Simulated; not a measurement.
# BeF (doublet): trial inputs and their diagnosis at distance F1–Be2 = 1.477 Å

3 inputs are run for BeF (doublet) as typed; the log has to tell whether the result can be used and what must change.

Computed with an electronic-structure code, Gaussian basis. Level: the settings change from run to run.

## Step 1: The geometry

The geometry derives from a PBE0/def2-TZVP stationary point (not a proven minimum). One bond is set to the value named and the two fragments are kept rigid.

2 atoms, charge 0, spin multiplicity 2.

Atoms are counted from 1 here; the program's logs count them from 0.

Bond lengths: F1–Be2 1.477 Å.

Coordinates:

```
F     0.0000    0.0000    0.0000
Be    0.0000    0.0000    1.4770
```

## Step 2: Try 1

The input, in.yaml:

```yaml
crystal:
  periodic: [false, false, false]
  atoms:
    - {symbol: F, position_ang: [0.000000, 0.000000, 0.000000]}
    - {symbol: Be, position_ang: [0.000000, 0.000000, 1.477000]}
basis:
  gaussian: {orbitals: STO-3G}
magnetization: {spin_polarized: false, initial_magnetization: 1}
correlation: {method: fic_mrcisd_q, electrons: valence, active_space: {window: {electrons: 1, orbitals: 2}, states: [{multiplicity: 2, weights: [1, 1, 1, 1]}], root: 1}}
```

On the command line:

```bash
$ dft run in.yaml --threads 1 --pin off --events-out ev --progress --plain --max-ram 2393MiB
```

The program printed:

```text
Functional definition: HF
  name "HF"
  cite "Fock, Z. Phys. 61, 126 (1930) doi:10.1007/BF01340294"
  parent pbe
  exchange = exact_x
  correlation = 0
147 factors; integrals over basis functions are off by at most 2.7e-7 eV
mean field evaluation 1: about -3058.5600 eV, gradient 1.7e1 eV
mean field evaluation 2: about -3058.5827 eV, gradient 1.7e1 eV
mean field evaluation 4: about -3060.7018 eV, gradient 1.3e0 eV
mean field evaluation 8: about -3060.7257 eV, gradient 1.3e-3 eV
mean field -3060.72569595 eV, -112.4795946917 hartree, gradient 5.5e-6 eV, S^2 0.750000; 0 other end points of the search recorded, 0 dependent functions left out
reference -3060.72569595 eV, -112.4795946917 hartree; 7, 6 occupied and 3, 4 virtual orbitals, 147 factors
Error: 4 states are sought, and the space of determinants holds 2 states of this symmetry and spin
```

Run time: 0.12 s. Hardware: 1 thread of Intel Xeon at 2.50GHz, shared host.

**Diagnosis.** The run stopped with an error. It says: «4 states are sought, and the space of determinants holds 2 states of this symmetry and spin». Cure: ask for fewer states or enlarge the space.

## Step 3: Try 2

The input, in.yaml:

```yaml
crystal:
  periodic: [false, false, false]
  atoms:
    - {symbol: F, position_ang: [0.000000, 0.000000, 0.000000]}
    - {symbol: Be, position_ang: [0.000000, 0.000000, 1.477000]}
basis:
  gaussian: {orbitals: STO-3G}
magnetization: {spin_polarized: false, initial_magnetization: 1}
correlation: {method: full_ci, electrons: outside_noble_gas}
```

Launched as before.

The program printed:

```text
Error: YAML parse error: error: line 9 column 23: unknown variant `full_ci`, expected one of mp2, rpa, ccsd, ccsd_t, bccd, bccd_t, ccsdt, ccsdt_q, ccsdt_q_b, ccsdtq, fci, sc_nevpt2, fic_nevpt4_sd, fic_mrcisd_q, fic_mrcisd_q_relaxed
 --> <input>:9:23
  |
7 |   gaussian: {orbitals: STO-3G}
8 | magnetization: {spin_polarized: false, initial_magnetization: 1}
9 | correlation: {method: full_ci, electrons: outside_noble_gas}
  |                       ^ unknown variant `full_ci`, expected one of mp2, rpa, ccsd, ccsd_t, bccd, bccd_t, ccsdt, ccsdt_q, ccsdt_q_b, ccsdtq, fci, sc_nevpt2, fic_nevpt4_sd, fic_mrcisd_q, fic_mrcisd_q_relaxed
```

It took 0.03 s on 1 thread of Intel Xeon at 2.50GHz, shared host.

Diagnosis: The run was refused. The method's name isn't one that the program knows. Fix: name one from the list in the message.

## Step 4: Try 3

The input, in.yaml:

```yaml
crystal:
  periodic: [false, false, false]
  atoms:
    - {symbol: F, position_ang: [0.000000, 0.000000, 0.000000]}
    - {symbol: Be, position_ang: [0.000000, 0.000000, 1.477000]}
basis:
  gaussian: {orbitals: aug-cc-pVTZ}
magnetization: {spin_polarized: false, initial_magnetization: 1}
correlation: {method: ccsdtq, electrons: all}
```

Launched as before.

The program printed:

```text
Functional definition: HF
  name "HF"
  cite "Fock, Z. Phys. 61, 126 (1930) doi:10.1007/BF01340294"
  parent pbe
  exchange = exact_x
  correlation = 0
1016 factors; integrals over basis functions are off by at most 1.6e-7 eV
mean field evaluation 1: about -3104.0254 eV, gradient 3.0e1 eV
mean field evaluation 2: about -3104.0259 eV, gradient 3.0e1 eV
mean field evaluation 4: about -3106.2483 eV, gradient 1.3e0 eV
mean field evaluation 8: about -3106.2745 eV, gradient 2.6e-5 eV
mean field evaluation 16: about -3106.2736 eV, gradient 3.6e-1 eV
mean field -3106.27450684 eV, -114.1534826179 hartree, gradient 1.7e-6 eV, S^2 0.750000; 0 other end points of the search recorded, 0 dependent functions left out
reference -3106.27450684 eV, -114.1534826179 hartree; 7, 6 occupied and 85, 86 virtual orbitals, 1016 factors
Error: with its amplitudes the run needs 149.72 GiB of memory by its plan, which may be too low or too high, and 2.33 GiB are given
refused for memory
```

Run time: 7.5 s. Hardware: 1 thread of Intel Xeon at 2.50GHz, shared host.

What is wrong: The run was refused for memory. The method is too large for the memory allowed. To mend it, freeze cores, shrink the basis or take a lower level.

## Step 5: Summary

| try | level | ended | cause | time |
| --- | --- | --- | --- | --- |
| 1 | MRCISD+Q(1,2)/STO-3G | stopped by an error | 4 states are sought, and the space of determinants holds 2 states of this symmetry and spin | 0.12 s |
| 2 | 'full_ci'/STO-3G | refused | the method's name isn't one that the program knows | 0.03 s |
| 3 | CCSDTQ on ROHF/aug-cc-pVTZ | out of memory | the method is too large for the memory allowed | 7.5 s |

1 stopped by an error, 1 refused, 1 out of memory.
